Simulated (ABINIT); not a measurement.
# GdO (F-43m) in ABINIT: reference runs

How does GdO come out in PBE? The cell is run as given.

All numbers are computed with ABINIT 10.8.3 (patched build); they aren't measurements. Logs are shortened: lines on timing, memory, paths and dates and some standing lists are left out, and cuts for length are marked. The log counts tension as positive stress, the text compression.

## (1) The crystal as given

The structure is cubic, space group F-43m (No. 216). The conventional cell has a = 5.400 Å, b = 5.400 Å, c = 5.400 Å, α = 90.00°, β = 90.00°, γ = 90.00°. Around Gd (site symmetry -43m) lie 4 O at 2.34 Å. O (site symmetry -43m) is surrounded by 4 Gd at 2.34 Å.

## (2) Single point, PBE, collinear spin, ferromagnetic start

Input file run.abi:

```
# Pseudopotentials
pp_dirpath "./"
pseudos "Gd.GGA_PBE-JTH.xml, O.GGA_PBE-JTH.xml"

# Structure
structure "poscar:POSCAR"
natom 2

# Plane-wave basis
ecut 23.0
pawecutdg 45.0

# k points
kptopt 1
ngkpt 9 9 9
nshiftk 1
shiftk 0.0 0.0 0.0

# Exchange and correlation
ixc 11

# Bands and occupations
nband 21
occopt 3
tsmear 0.05 eV

# Spin
nsppol 2
spinat
     0.0000000000     0.0000000000     7.0000000000
     0.0000000000     0.0000000000     0.0000000000

# SCF cycle
nstep 100
tolvrs 1.0e-9

# Output
iomode 3
prtwf 0
prtden 0
prteig 0
prtebands 0
enunit 1
```

Input file POSCAR:

```
GdO
1.0
    0.0000000000      2.7000000000      2.7000000000
    2.7000000000      0.0000000000      2.7000000000
    2.7000000000      2.7000000000      0.0000000000
Gd O
1 1
Direct
    0.0000000000      0.0000000000      0.0000000000  Gd
    0.7500000000      0.7500000000      0.7500000000  O
```

Potentials or basis: JTH PAW PBE v2.0.

On the command line:

```console
> abinit run.abi > log 2>&1
```

run.abo:

```text
.Version 10.8.3 of ABINIT
 Symmetries : space group F-4 3 m (#216); Bravais cF (face-center cubic)
================================================================================
 Values of the parameters that define the memory need of the present run
     intxc =       0    ionmov =       0      iscf =      17    lmnmax =      32
     lnmax =       8     mgfft =      32  mpssoang =       4    mqgrid =    3001
     natom =       2  nloc_mem =       2    nspden =       2   nspinor =       1
    nsppol =       2      nsym =      24    n1xccc =       1    ntypat =       2
    occopt =       3   xclevel =       2
       mpw =        1420          nfft =       32768          nkpt =          35
 PAW method is used; the additional fine FFT grid is defined by:
   mgfftf=        45    nfftf =     91125
================================================================================
================================================================================

--------------------------------------------------------------------------------
------------- Echo of variables that govern the present computation ------------
--------------------------------------------------------------------------------
 -outvars: echo values of preprocessed input variables --------
            acell      1.0000000000E+00  1.0000000000E+00  1.0000000000E+00 Bohr
              amu      1.57250000E+02  1.59994000E+01
             ecut      2.30000000E+01 Hartree
           enunit           1
              ixc          11
         kptrlatt        9    0    0      0    9    0      0    0    9
          kptrlen      6.49411745E+01
            natom           2
            nband          21
            ngfft          32      32      32
          ngfftdg          45      45      45
             nkpt          35
           nspden           2
           nsppol           2
            nstep         100
             nsym          24
           ntypat           2
           occopt           3
        pawecutdg      4.50000000E+01 Hartree
         pawxcdev           0
           prtden           0
        prtebands           0
           prteig           0
            prtwf           0
            rprim      0.0000000000E+00  5.1022605400E+00  5.1022605400E+00
                       5.1022605400E+00  0.0000000000E+00  5.1022605400E+00
                       5.1022605400E+00  5.1022605400E+00  0.0000000000E+00
          spgroup         216
           spinat      0.0000000000E+00  0.0000000000E+00  7.0000000000E+00
                       0.0000000000E+00  0.0000000000E+00  0.0000000000E+00
           tolvrs      1.00000000E-09
           tsmear      1.83746611E-03 Hartree
            typat      1  2
           useylm           1
           xangst      0.0000000000E+00  0.0000000000E+00  0.0000000000E+00
                       4.0500000000E+00  4.0500000000E+00  4.0500000000E+00
            xcart      0.0000000000E+00  0.0000000000E+00  0.0000000000E+00
                       7.6533908099E+00  7.6533908099E+00  7.6533908099E+00
             xred      0.0000000000E+00  0.0000000000E+00  0.0000000000E+00
[... 181 lines left out ...]
    2     -0.00000000000000    -0.00000000000000    -0.00000000000000
 frms,max,avg= 0.0000000E+00 0.0000000E+00   0.000E+00  0.000E+00  0.000E+00 h/b

 cartesian forces (eV/Angstrom) at end:
    1     -0.00000000000000    -0.00000000000000    -0.00000000000000
    2     -0.00000000000000    -0.00000000000000    -0.00000000000000
 frms,max,avg= 0.0000000E+00 0.0000000E+00   0.000E+00  0.000E+00  0.000E+00 e/A
 length scales=  1.000000000000  1.000000000000  1.000000000000 bohr
              =  0.529177210544  0.529177210544  0.529177210544 angstroms
 Fermi (or HOMO) energy (eV) =   3.66884   Average Vxc (eV)=  -9.76144
 Eigenvalues (   eV  ) for nkpt=  35  k points, SPIN UP:
 kpt#   1, nband= 21, wtk=  0.00137, kpt=  0.0000  0.0000  0.0000 (reduced coord)
 -39.19215  -17.01111  -17.01111  -17.01111  -15.43400   -1.64088   -1.64088   -1.64088
   1.64908    2.29762    2.29762    2.29762    3.95372    3.95372    3.95372    4.66150
   7.48031    7.48031    9.19679    9.19679    9.19679
 prteigrs : prtvol=0 or 1, do not print more k-points.

 Eigenvalues (   eV  ) for nkpt=  35  k points, SPIN DOWN:
 kpt#   1, nband= 21, wtk=  0.00137, kpt=  0.0000  0.0000  0.0000 (reduced coord)
 -39.35278  -17.08499  -17.08499  -17.08499  -15.38402   -1.57535   -1.57535   -1.57535
   1.61278    2.16598    2.16598    2.16598    3.25596    4.07033    4.07033    4.07033
   7.39136    7.39136    9.57785    9.57785    9.57785
 prteigrs : prtvol=0 or 1, do not print more k-points.

--- !EnergyTerms
iteration_state     : {dtset: 1, }
comment             : Components of total free energy in Hartree
kinetic             :  1.92128962417709E+01
hartree             :  3.30000878337191E+01
xc                  : -8.72121797395373E+00
Ewald energy        : -8.93608088967041E+01
psp_core            :  7.92273464104277E+00
local_psp           : -7.77839392863292E+01
PAW spherical_terms : -1.28795317269460E+01
internal            : -1.28609779167400E+02
'-kT*entropy'       : -4.12962722809561E-04
total_energy        : -1.28610192130123E+02
total_energy_eV     : -3.49966161322260E+03
...

--- !EnergyTermsDC
iteration_state     : {dtset: 1, }
comment             : '"Double-counting" decomposition of free energy'
band_energy         : -7.39072947484353E+00
Ewald energy        : -8.93608088967041E+01
psp_core            :  7.92273464104277E+00
xc_dc               : -3.03744988859329E+01
PAW spherical_terms : -9.40647720256417E+00
internal            : -1.28609779819002E+02
'-kT*entropy'       : -4.12962722809561E-04
total_energy_dc     : -1.28610192781725E+02
total_energy_dc_eV  : -3.49966163095359E+03
...

--- !EnergyTermsWithPAWCore
iteration_state     : {dtset: 1, }
comment             : 'Components of total free energy, including PAW core contributions'
Total energy        : -1.13468346884915E+04
Total energy DC     : -1.13468346891431E+04
Total energy (eV)   : -3.08763101377837E+05
Total energy DC (eV): -3.08763101395568E+05
...

 Cartesian components of stress tensor (hartree/bohr^3)
  sigma(1 1)=  2.97011883E-05  sigma(3 2)=  0.00000000E+00
  sigma(2 2)=  2.97011883E-05  sigma(3 1)=  0.00000000E+00
  sigma(3 3)=  2.97011883E-05  sigma(2 1)=  0.00000000E+00

-Cartesian components of stress tensor (GPa)         [Pressure= -8.7384E-01 GPa]
- sigma(1 1)=  8.73839130E-01  sigma(3 2)=  0.00000000E+00
- sigma(2 2)=  8.73839130E-01  sigma(3 1)=  0.00000000E+00
- sigma(3 3)=  8.73839130E-01  sigma(2 1)=  0.00000000E+00

== END DATASET(S) ==============================================================
================================================================================

 -outvars: echo values of variables after computation  --------
            acell      1.0000000000E+00  1.0000000000E+00  1.0000000000E+00 Bohr
           etotal     -1.2861019278E+02
            fcart     -0.0000000000E+00 -0.0000000000E+00 -0.0000000000E+00
                      -0.0000000000E+00 -0.0000000000E+00 -0.0000000000E+00
            rprim      0.0000000000E+00  5.1022605400E+00  5.1022605400E+00
                       5.1022605400E+00  0.0000000000E+00  5.1022605400E+00
                       5.1022605400E+00  5.1022605400E+00  0.0000000000E+00
           strten      2.9701188345E-05  2.9701188345E-05  2.9701188345E-05
                       0.0000000000E+00  0.0000000000E+00  0.0000000000E+00
           xangst      0.0000000000E+00  0.0000000000E+00  0.0000000000E+00
                       4.0500000000E+00  4.0500000000E+00  4.0500000000E+00
             xred      0.0000000000E+00  0.0000000000E+00  0.0000000000E+00
                       7.5000000000E-01  7.5000000000E-01  7.5000000000E-01
 Calculation completed.
```

It took 4.3 min on 1 thread of Arm Neoverse V1, shared host; peak memory 0.21 GiB.

Results:

* Free energy: -3499.6616 eV
* Pressure: -0.9 GPa
* Band gap on the k mesh: none (metal or under the smearing width)
* Net moment: -0.04 μB per cell
* Site moments: Gd -0.44; O +0.03 μB
* Valence electrons inside the program's atomic spheres: Gd 15.58; O 4.53

Caveat: spin-orbit coupling is left out, which moves the levels of the heavy elements; the moment fell far below its start of 7 μB, so a state of higher moment may lie lower in energy; without U or exact exchange the f levels are misplaced, which can close gaps and shift moments and volumes.
